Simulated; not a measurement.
# GaPNH (singlet): B3LYP, BHLYP, CAM-B3LYP over a scan of the distance Ga1–P2, cc-pVDZ, part 2 of 3

Gaussian basis; cc-pVDZ, all electrons in the functionals. Earlier steps stand in the parts before.

## (16) BHLYP, 3.233 Å

Input file in.yaml:

```yaml
crystal:
  periodic: [false, false, false]
  atoms:
    - {symbol: Ga, position_ang: [0.000014, -0.343192, 2.228654]}
    - {symbol: P, position_ang: [-0.000006, -0.524951, -0.999232]}
    - {symbol: N, position_ang: [0.000031, -0.164131, -2.438556]}
    - {symbol: H, position_ang: [-0.000038, 1.032273, 1.209134]}
basis:
  gaussian: {orbitals: cc-pVDZ}
magnetization: {spin_polarized: true, initial_magnetization: 0}
hamiltonian: {xc: {name: BHLYP}}
```

The run is started by

```sh
> dft run in.yaml --threads 1 --pin off --events-out ev --progress --plain --max-ram 2393MiB
```

The log of the run, cut to the lines that bear on the results:

```text
Functional definition: BHLYP
  name "BHLYP"
  cite "Becke, J. Chem. Phys. 98, 1372 (1993) doi:10.1063/1.464304"
  cite "Becke, Phys. Rev. A 38, 3098 (1988) doi:10.1103/PhysRevA.38.3098"
  cite "Lee, Yang & Parr, Phys. Rev. B 37, 785 (1988) doi:10.1103/PhysRevB.37.785"
[...]
696 factors; integrals over basis functions are off by at most 1.0e-3 eV
[...]
mean field -63168.05354569 eV, -2321.3831509594 hartree, gradient 2.5e-5 eV, S^2 0.000000; 2 other end points of the search recorded, 0 dependent functions left out
reference -63168.05368960 eV, -2321.3831562480 hartree; 27, 27 occupied and 37, 37 virtual orbitals, 696 factors
Total energy: -63168.05368960 eV, -2321.3831562480 hartree
```

Run time: 3.6 s. Hardware: 1 thread of Intel Xeon 6975P-C, shared host.

From the report: ⟨S²⟩ of the determinant 0.000 (pure singlet: 0.00).

From 2.869 Å: -9.1 kJ/mol.

## (17) BHLYP, 3.506 Å

Input file in.yaml:

```yaml
crystal:
  periodic: [false, false, false]
  atoms:
    - {symbol: Ga, position_ang: [0.000015, -0.335518, 2.364938]}
    - {symbol: P, position_ang: [-0.000007, -0.532625, -1.135516]}
    - {symbol: N, position_ang: [0.000030, -0.171805, -2.574840]}
    - {symbol: H, position_ang: [-0.000037, 1.039947, 1.345418]}
basis:
  gaussian: {orbitals: cc-pVDZ}
magnetization: {spin_polarized: true, initial_magnetization: 0}
hamiltonian: {xc: {name: BHLYP}}
```

Same command.

The log of the run, cut to the lines that bear on the results:

```text
Functional definition: BHLYP
  name "BHLYP"
  cite "Becke, J. Chem. Phys. 98, 1372 (1993) doi:10.1063/1.464304"
  cite "Becke, Phys. Rev. A 38, 3098 (1988) doi:10.1103/PhysRevA.38.3098"
  cite "Lee, Yang & Parr, Phys. Rev. B 37, 785 (1988) doi:10.1103/PhysRevB.37.785"
[...]
697 factors; integrals over basis functions are off by at most 1.0e-3 eV
[...]
mean field -63168.07941463 eV, -2321.3841016256 hartree, gradient 1.0e-5 eV, S^2 0.000000; 2 other end points of the search recorded, 0 dependent functions left out
reference -63168.07956176 eV, -2321.3841070326 hartree; 27, 27 occupied and 37, 37 virtual orbitals, 697 factors
Total energy: -63168.07956176 eV, -2321.3841070326 hartree
```

Wall time 2.5 s (1 thread of Intel Xeon 6975P-C, shared host).

From the report: ⟨S²⟩ of the determinant 0.000 (pure singlet: 0.00).

From 2.869 Å: -11.6 kJ/mol.

## (18) BHLYP, 3.902 Å

Input file in.yaml:

```yaml
crystal:
  periodic: [false, false, false]
  atoms:
    - {symbol: Ga, position_ang: [0.000016, -0.324386, 2.562625]}
    - {symbol: P, position_ang: [-0.000008, -0.543756, -1.333203]}
    - {symbol: N, position_ang: [0.000029, -0.182936, -2.772527]}
    - {symbol: H, position_ang: [-0.000036, 1.051079, 1.543105]}
basis:
  gaussian: {orbitals: cc-pVDZ}
magnetization: {spin_polarized: true, initial_magnetization: 0}
hamiltonian: {xc: {name: BHLYP}}
```

Same command.

The log of the run, cut to the lines that bear on the results:

```text
Functional definition: BHLYP
  name "BHLYP"
  cite "Becke, J. Chem. Phys. 98, 1372 (1993) doi:10.1063/1.464304"
  cite "Becke, Phys. Rev. A 38, 3098 (1988) doi:10.1103/PhysRevA.38.3098"
  cite "Lee, Yang & Parr, Phys. Rev. B 37, 785 (1988) doi:10.1103/PhysRevB.37.785"
[...]
698 factors; integrals over basis functions are off by at most 1.0e-3 eV
[...]
mean field -63168.08823583 eV, -2321.3844257987 hartree, gradient 6.1e-6 eV, S^2 0.000000; 3 other end points of the search recorded, 0 dependent functions left out
reference -63168.08838875 eV, -2321.3844314183 hartree; 27, 27 occupied and 37, 37 virtual orbitals, 698 factors
Total energy: -63168.08838875 eV, -2321.3844314183 hartree
```

Run time: 2.8 s. Hardware: 1 thread of Intel Xeon 6975P-C, shared host.

From the report: ⟨S²⟩ of the determinant 0.000 (pure singlet: 0.00).

From 2.869 Å: -12.5 kJ/mol.

## (19) BHLYP, 4.699 Å

Input file in.yaml:

```yaml
crystal:
  periodic: [false, false, false]
  atoms:
    - {symbol: Ga, position_ang: [0.000018, -0.301983, 2.960495]}
    - {symbol: P, position_ang: [-0.000011, -0.566160, -1.731073]}
    - {symbol: N, position_ang: [0.000026, -0.205340, -3.170397]}
    - {symbol: H, position_ang: [-0.000034, 1.073482, 1.940975]}
basis:
  gaussian: {orbitals: cc-pVDZ}
magnetization: {spin_polarized: true, initial_magnetization: 0}
hamiltonian: {xc: {name: BHLYP}}
```

Launched as before.

The log of the run, cut to the lines that bear on the results:

```text
Functional definition: BHLYP
  name "BHLYP"
  cite "Becke, J. Chem. Phys. 98, 1372 (1993) doi:10.1063/1.464304"
  cite "Becke, Phys. Rev. A 38, 3098 (1988) doi:10.1103/PhysRevA.38.3098"
  cite "Lee, Yang & Parr, Phys. Rev. B 37, 785 (1988) doi:10.1103/PhysRevB.37.785"
[...]
697 factors; integrals over basis functions are off by at most 1.1e-3 eV
[...]
mean field -63168.08108877 eV, -2321.3841631492 hartree, gradient 6.4e-6 eV, S^2 0.000000; 3 other end points of the search recorded, 0 dependent functions left out
reference -63168.08125004 eV, -2321.3841690758 hartree; 27, 27 occupied and 37, 37 virtual orbitals, 697 factors
Total energy: -63168.08125004 eV, -2321.3841690758 hartree
```

It took 2.6 s on 1 thread of Intel Xeon 6975P-C, shared host.

From the report: ⟨S²⟩ of the determinant 0.000 (pure singlet: 0.00).

From 2.869 Å: -11.8 kJ/mol.

## (20) BHLYP, 5.405 Å

Input file in.yaml:

```yaml
crystal:
  periodic: [false, false, false]
  atoms:
    - {symbol: Ga, position_ang: [0.000021, -0.282137, 3.312937]}
    - {symbol: P, position_ang: [-0.000013, -0.586005, -2.083515]}
    - {symbol: N, position_ang: [0.000024, -0.225185, -3.522839]}
    - {symbol: H, position_ang: [-0.000031, 1.093328, 2.293417]}
basis:
  gaussian: {orbitals: cc-pVDZ}
magnetization: {spin_polarized: true, initial_magnetization: 0}
hamiltonian: {xc: {name: BHLYP}}
```

Same command.

The log of the run, cut to the lines that bear on the results:

```text
Functional definition: BHLYP
  name "BHLYP"
  cite "Becke, J. Chem. Phys. 98, 1372 (1993) doi:10.1063/1.464304"
  cite "Becke, Phys. Rev. A 38, 3098 (1988) doi:10.1103/PhysRevA.38.3098"
  cite "Lee, Yang & Parr, Phys. Rev. B 37, 785 (1988) doi:10.1103/PhysRevB.37.785"
[...]
696 factors; integrals over basis functions are off by at most 1.1e-3 eV
[...]
mean field -63168.07782930 eV, -2321.3840433659 hartree, gradient 1.7e-5 eV, S^2 0.000000; 3 other end points of the search recorded, 0 dependent functions left out
reference -63168.07799902 eV, -2321.3840496029 hartree; 27, 27 occupied and 37, 37 virtual orbitals, 696 factors
Total energy: -63168.07799902 eV, -2321.3840496029 hartree
```

Wall time 2.5 s (1 thread of Intel Xeon 6975P-C, shared host).

From the report: ⟨S²⟩ of the determinant 0.000 (pure singlet: 0.00).

From 2.869 Å: -11.5 kJ/mol.

## (21) BHLYP, 6.253 Å

Input file in.yaml:

```yaml
crystal:
  periodic: [false, false, false]
  atoms:
    - {symbol: Ga, position_ang: [0.000023, -0.258300, 3.736266]}
    - {symbol: P, position_ang: [-0.000016, -0.609843, -2.506844]}
    - {symbol: N, position_ang: [0.000021, -0.249023, -3.946168]}
    - {symbol: H, position_ang: [-0.000029, 1.117165, 2.716746]}
basis:
  gaussian: {orbitals: cc-pVDZ}
magnetization: {spin_polarized: true, initial_magnetization: 0}
hamiltonian: {xc: {name: BHLYP}}
```

Same command.

The log of the run, cut to the lines that bear on the results:

```text
Functional definition: BHLYP
  name "BHLYP"
  cite "Becke, J. Chem. Phys. 98, 1372 (1993) doi:10.1063/1.464304"
  cite "Becke, Phys. Rev. A 38, 3098 (1988) doi:10.1103/PhysRevA.38.3098"
  cite "Lee, Yang & Parr, Phys. Rev. B 37, 785 (1988) doi:10.1103/PhysRevB.37.785"
[...]
696 factors; integrals over basis functions are off by at most 1.1e-3 eV
[...]
mean field -63168.07783402 eV, -2321.3840435391 hartree, gradient 1.2e-5 eV, S^2 0.000000; 3 other end points of the search recorded, 0 dependent functions left out
reference -63168.07801484 eV, -2321.3840501843 hartree; 27, 27 occupied and 37, 37 virtual orbitals, 696 factors
Total energy: -63168.07801484 eV, -2321.3840501843 hartree
```

Run time: 2.3 s. Hardware: 1 thread of Intel Xeon 6975P-C, shared host.

From the report: ⟨S²⟩ of the determinant 0.000 (pure singlet: 0.00).

From 2.869 Å: -11.5 kJ/mol.

## (22) BHLYP, 7.694 Å

Input file in.yaml:

```yaml
crystal:
  periodic: [false, false, false]
  atoms:
    - {symbol: Ga, position_ang: [0.000028, -0.217793, 4.455627]}
    - {symbol: P, position_ang: [-0.000020, -0.650349, -3.226205]}
    - {symbol: N, position_ang: [0.000017, -0.289529, -4.665529]}
    - {symbol: H, position_ang: [-0.000024, 1.157672, 3.436107]}
basis:
  gaussian: {orbitals: cc-pVDZ}
magnetization: {spin_polarized: true, initial_magnetization: 0}
hamiltonian: {xc: {name: BHLYP}}
```

Same command.

The log of the run, cut to the lines that bear on the results:

```text
Functional definition: BHLYP
  name "BHLYP"
  cite "Becke, J. Chem. Phys. 98, 1372 (1993) doi:10.1063/1.464304"
  cite "Becke, Phys. Rev. A 38, 3098 (1988) doi:10.1103/PhysRevA.38.3098"
  cite "Lee, Yang & Parr, Phys. Rev. B 37, 785 (1988) doi:10.1103/PhysRevB.37.785"
[...]
696 factors; integrals over basis functions are off by at most 1.1e-3 eV
[...]
mean field -63168.07862093 eV, -2321.3840724576 hartree, gradient 8.8e-6 eV, S^2 0.000000; 3 other end points of the search recorded, 0 dependent functions left out
reference -63168.07881888 eV, -2321.3840797323 hartree; 27, 27 occupied and 37, 37 virtual orbitals, 696 factors
Total energy: -63168.07881888 eV, -2321.3840797323 hartree
```

Wall time 2.1 s (1 thread of Intel Xeon 6975P-C, shared host).

From the report: ⟨S²⟩ of the determinant 0.000 (pure singlet: 0.00).

From 2.869 Å: -11.6 kJ/mol.

## (23) BHLYP, 9.539 Å

Input file in.yaml:

```yaml
crystal:
  periodic: [false, false, false]
  atoms:
    - {symbol: Ga, position_ang: [0.000034, -0.165931, 5.376668]}
    - {symbol: P, position_ang: [-0.000026, -0.702212, -4.147246]}
    - {symbol: N, position_ang: [0.000011, -0.341392, -5.586570]}
    - {symbol: H, position_ang: [-0.000018, 1.209534, 4.357148]}
basis:
  gaussian: {orbitals: cc-pVDZ}
magnetization: {spin_polarized: true, initial_magnetization: 0}
hamiltonian: {xc: {name: BHLYP}}
```

Launched as before.

The log of the run, cut to the lines that bear on the results:

```text
Functional definition: BHLYP
  name "BHLYP"
  cite "Becke, J. Chem. Phys. 98, 1372 (1993) doi:10.1063/1.464304"
  cite "Becke, Phys. Rev. A 38, 3098 (1988) doi:10.1103/PhysRevA.38.3098"
  cite "Lee, Yang & Parr, Phys. Rev. B 37, 785 (1988) doi:10.1103/PhysRevB.37.785"
[...]
696 factors; integrals over basis functions are off by at most 1.1e-3 eV
[...]
mean field -63168.07894386 eV, -2321.3840843252 hartree, gradient 8.2e-6 eV, S^2 0.000000; 3 other end points of the search recorded, 0 dependent functions left out
reference -63168.07915704 eV, -2321.3840921593 hartree; 27, 27 occupied and 37, 37 virtual orbitals, 696 factors
Total energy: -63168.07915704 eV, -2321.3840921593 hartree
```

Wall time 2.1 s (1 thread of Intel Xeon 6975P-C, shared host).

From the report: ⟨S²⟩ of the determinant 0.000 (pure singlet: 0.00).

From 2.869 Å: -11.6 kJ/mol.

## (24) CAM-B3LYP, 2.279 Å

Input file in.yaml:

```yaml
crystal:
  periodic: [false, false, false]
  atoms:
    - {symbol: Ga, position_ang: [-0.000001, -0.005852, 1.067623]}
    - {symbol: P, position_ang: [-0.000001, -0.133977, -1.207773]}
    - {symbol: N, position_ang: [0.000007, 0.226843, -2.647097]}
    - {symbol: H, position_ang: [0.000024, 1.369613, 0.048103]}
basis:
  gaussian: {orbitals: cc-pVDZ}
magnetization: {spin_polarized: true, initial_magnetization: 0}
hamiltonian: {xc: {name: CAM-B3LYP}}
```

Launched as before.

The log of the run, cut to the lines that bear on the results:

```text
Functional definition: CAM-B3LYP
  name "CAM-B3LYP"
  cite "Yanai, Tew & Handy, Chem. Phys. Lett. 393, 51 (2004) doi:10.1016/j.cplett.2004.06.011"
  cite "Iikura, Tsuneda, Yanai & Hirao, J. Chem. Phys. 115, 3540 (2001) doi:10.1063/1.1383587"
  cite "Becke, Phys. Rev. A 38, 3098 (1988) doi:10.1103/PhysRevA.38.3098"
  cite "Lee, Yang & Parr, Phys. Rev. B 37, 785 (1988) doi:10.1103/PhysRevB.37.785"
[...]
695 factors; integrals over basis functions are off by at most 1.2e-3 eV
199 factors; integrals over basis functions are off by at most 1.0e-5 eV
[...]
mean field -63171.65076133 eV, -2321.5153461962 hartree, gradient 5.3e-5 eV, S^2 0.000000; 2 other end points of the search recorded, 0 dependent functions left out
reference -63171.65085706 eV, -2321.5153497142 hartree; 27, 27 occupied and 37, 37 virtual orbitals, 695 factors
Total energy: -63171.65085706 eV, -2321.5153497142 hartree
```

Wall time 2.6 s (1 thread of Intel Xeon 6975P-C, shared host).

From the report: ⟨S²⟩ of the determinant 0.000 (pure singlet: 0.00).

## (25) CAM-B3LYP, 2.643 Å

Input file in.yaml:

```yaml
crystal:
  periodic: [false, false, false]
  atoms:
    - {symbol: Ga, position_ang: [0.000000, 0.002103, 1.208897]}
    - {symbol: P, position_ang: [-0.000003, -0.146486, -1.429923]}
    - {symbol: N, position_ang: [0.000005, 0.214334, -2.869247]}
    - {symbol: H, position_ang: [0.000027, 1.377568, 0.189377]}
basis:
  gaussian: {orbitals: cc-pVDZ}
magnetization: {spin_polarized: true, initial_magnetization: 0}
hamiltonian: {xc: {name: CAM-B3LYP}}
```

The command is unchanged.

The log of the run, cut to the lines that bear on the results:

```text
Functional definition: CAM-B3LYP
  name "CAM-B3LYP"
  cite "Yanai, Tew & Handy, Chem. Phys. Lett. 393, 51 (2004) doi:10.1016/j.cplett.2004.06.011"
  cite "Iikura, Tsuneda, Yanai & Hirao, J. Chem. Phys. 115, 3540 (2001) doi:10.1063/1.1383587"
  cite "Becke, Phys. Rev. A 38, 3098 (1988) doi:10.1103/PhysRevA.38.3098"
  cite "Lee, Yang & Parr, Phys. Rev. B 37, 785 (1988) doi:10.1103/PhysRevB.37.785"
[...]
694 factors; integrals over basis functions are off by at most 1.0e-3 eV
199 factors; integrals over basis functions are off by at most 1.1e-5 eV
[...]
mean field -63172.21607767 eV, -2321.5361211882 hartree, gradient 2.2e-5 eV, S^2 0.000000; 2 other end points of the search recorded, 0 dependent functions left out
reference -63172.21617773 eV, -2321.5361248654 hartree; 27, 27 occupied and 37, 37 virtual orbitals, 694 factors
Total energy: -63172.21617773 eV, -2321.5361248654 hartree
```

It took 3.7 s on 1 thread of Intel Xeon 6975P-C, shared host.

From the report: ⟨S²⟩ of the determinant 0.000 (pure singlet: 0.00).

## (26) CAM-B3LYP, 2.869 Å

Input file in.yaml:

```yaml
crystal:
  periodic: [false, false, false]
  atoms:
    - {symbol: Ga, position_ang: [0.000013, -0.353433, 2.046784]}
    - {symbol: P, position_ang: [-0.000005, -0.514710, -0.817362]}
    - {symbol: N, position_ang: [0.000032, -0.153890, -2.256686]}
    - {symbol: H, position_ang: [-0.000039, 1.022032, 1.027264]}
basis:
  gaussian: {orbitals: cc-pVDZ}
magnetization: {spin_polarized: true, initial_magnetization: 0}
hamiltonian: {xc: {name: CAM-B3LYP}}
```

The command is unchanged.

The log of the run, cut to the lines that bear on the results:

```text
Functional definition: CAM-B3LYP
  name "CAM-B3LYP"
  cite "Yanai, Tew & Handy, Chem. Phys. Lett. 393, 51 (2004) doi:10.1016/j.cplett.2004.06.011"
  cite "Iikura, Tsuneda, Yanai & Hirao, J. Chem. Phys. 115, 3540 (2001) doi:10.1063/1.1383587"
  cite "Becke, Phys. Rev. A 38, 3098 (1988) doi:10.1103/PhysRevA.38.3098"
  cite "Lee, Yang & Parr, Phys. Rev. B 37, 785 (1988) doi:10.1103/PhysRevB.37.785"
[...]
694 factors; integrals over basis functions are off by at most 1.0e-3 eV
200 factors; integrals over basis functions are off by at most 1.3e-5 eV
[...]
mean field -63172.33250833 eV, -2321.5403999362 hartree, gradient 3.4e-5 eV, S^2 0.000000; 1 other end points of the search recorded, 0 dependent functions left out
reference -63172.33260969 eV, -2321.5404036612 hartree; 27, 27 occupied and 37, 37 virtual orbitals, 694 factors
Total energy: -63172.33260969 eV, -2321.5404036612 hartree
```

Run time: 3.3 s. Hardware: 1 thread of Intel Xeon 6975P-C, shared host.

From the report: ⟨S²⟩ of the determinant 0.000 (pure singlet: 0.00).

## (27) CAM-B3LYP, 3.233 Å

Input file in.yaml:

```yaml
crystal:
  periodic: [false, false, false]
  atoms:
    - {symbol: Ga, position_ang: [0.000014, -0.343192, 2.228654]}
    - {symbol: P, position_ang: [-0.000006, -0.524951, -0.999232]}
    - {symbol: N, position_ang: [0.000031, -0.164131, -2.438556]}
    - {symbol: H, position_ang: [-0.000038, 1.032273, 1.209134]}
basis:
  gaussian: {orbitals: cc-pVDZ}
magnetization: {spin_polarized: true, initial_magnetization: 0}
hamiltonian: {xc: {name: CAM-B3LYP}}
```

Launched as before.

The log of the run, cut to the lines that bear on the results:

```text
Functional definition: CAM-B3LYP
  name "CAM-B3LYP"
  cite "Yanai, Tew & Handy, Chem. Phys. Lett. 393, 51 (2004) doi:10.1016/j.cplett.2004.06.011"
  cite "Iikura, Tsuneda, Yanai & Hirao, J. Chem. Phys. 115, 3540 (2001) doi:10.1063/1.1383587"
  cite "Becke, Phys. Rev. A 38, 3098 (1988) doi:10.1103/PhysRevA.38.3098"
  cite "Lee, Yang & Parr, Phys. Rev. B 37, 785 (1988) doi:10.1103/PhysRevB.37.785"
[...]
696 factors; integrals over basis functions are off by at most 1.0e-3 eV
200 factors; integrals over basis functions are off by at most 1.4e-5 eV
[...]
mean field -63172.40527415 eV, -2321.5430740309 hartree, gradient 2.4e-5 eV, S^2 0.000000; 2 other end points of the search recorded, 0 dependent functions left out
reference -63172.40537751 eV, -2321.5430778293 hartree; 27, 27 occupied and 37, 37 virtual orbitals, 696 factors
Total energy: -63172.40537751 eV, -2321.5430778293 hartree
```

Wall time 3.2 s (1 thread of Intel Xeon 6975P-C, shared host).

From the report: ⟨S²⟩ of the determinant 0.000 (pure singlet: 0.00).

From 2.869 Å: -7.0 kJ/mol.

## (28) CAM-B3LYP, 3.506 Å

Input file in.yaml:

```yaml
crystal:
  periodic: [false, false, false]
  atoms:
    - {symbol: Ga, position_ang: [0.000015, -0.335518, 2.364938]}
    - {symbol: P, position_ang: [-0.000007, -0.532625, -1.135516]}
    - {symbol: N, position_ang: [0.000030, -0.171805, -2.574840]}
    - {symbol: H, position_ang: [-0.000037, 1.039947, 1.345418]}
basis:
  gaussian: {orbitals: cc-pVDZ}
magnetization: {spin_polarized: true, initial_magnetization: 0}
hamiltonian: {xc: {name: CAM-B3LYP}}
```

The command is unchanged.

The log of the run, cut to the lines that bear on the results:

```text
Functional definition: CAM-B3LYP
  name "CAM-B3LYP"
  cite "Yanai, Tew & Handy, Chem. Phys. Lett. 393, 51 (2004) doi:10.1016/j.cplett.2004.06.011"
  cite "Iikura, Tsuneda, Yanai & Hirao, J. Chem. Phys. 115, 3540 (2001) doi:10.1063/1.1383587"
  cite "Becke, Phys. Rev. A 38, 3098 (1988) doi:10.1103/PhysRevA.38.3098"
  cite "Lee, Yang & Parr, Phys. Rev. B 37, 785 (1988) doi:10.1103/PhysRevB.37.785"
[...]
697 factors; integrals over basis functions are off by at most 1.0e-3 eV
200 factors; integrals over basis functions are off by at most 1.4e-5 eV
[...]
mean field -63172.42091345 eV, -2321.5436487645 hartree, gradient 4.8e-5 eV, S^2 0.000000; 2 other end points of the search recorded, 0 dependent functions left out
reference -63172.42101912 eV, -2321.5436526477 hartree; 27, 27 occupied and 37, 37 virtual orbitals, 697 factors
Total energy: -63172.42101912 eV, -2321.5436526477 hartree
```

Run time: 2.7 s. Hardware: 1 thread of Intel Xeon 6975P-C, shared host.

From the report: ⟨S²⟩ of the determinant 0.000 (pure singlet: 0.00).

From 2.869 Å: -8.5 kJ/mol.

## (29) CAM-B3LYP, 3.902 Å

Input file in.yaml:

```yaml
crystal:
  periodic: [false, false, false]
  atoms:
    - {symbol: Ga, position_ang: [0.000016, -0.324386, 2.562625]}
    - {symbol: P, position_ang: [-0.000008, -0.543756, -1.333203]}
    - {symbol: N, position_ang: [0.000029, -0.182936, -2.772527]}
    - {symbol: H, position_ang: [-0.000036, 1.051079, 1.543105]}
basis:
  gaussian: {orbitals: cc-pVDZ}
magnetization: {spin_polarized: true, initial_magnetization: 0}
hamiltonian: {xc: {name: CAM-B3LYP}}
```

Launched as before.

The log of the run, cut to the lines that bear on the results:

```text
Functional definition: CAM-B3LYP
  name "CAM-B3LYP"
  cite "Yanai, Tew & Handy, Chem. Phys. Lett. 393, 51 (2004) doi:10.1016/j.cplett.2004.06.011"
  cite "Iikura, Tsuneda, Yanai & Hirao, J. Chem. Phys. 115, 3540 (2001) doi:10.1063/1.1383587"
  cite "Becke, Phys. Rev. A 38, 3098 (1988) doi:10.1103/PhysRevA.38.3098"
  cite "Lee, Yang & Parr, Phys. Rev. B 37, 785 (1988) doi:10.1103/PhysRevB.37.785"
[...]
698 factors; integrals over basis functions are off by at most 1.0e-3 eV
200 factors; integrals over basis functions are off by at most 1.5e-5 eV
[...]
mean field -63172.42145098 eV, -2321.5436685184 hartree, gradient 2.9e-5 eV, S^2 0.000000; 2 other end points of the search recorded, 0 dependent functions left out
reference -63172.42156079 eV, -2321.5436725536 hartree; 27, 27 occupied and 37, 37 virtual orbitals, 698 factors
Total energy: -63172.42156079 eV, -2321.5436725536 hartree
```

It took 2.5 s on 1 thread of Intel Xeon 6975P-C, shared host.

From the report: ⟨S²⟩ of the determinant 0.000 (pure singlet: 0.00).

From 2.869 Å: -8.6 kJ/mol.

[end of part 2 of 3]
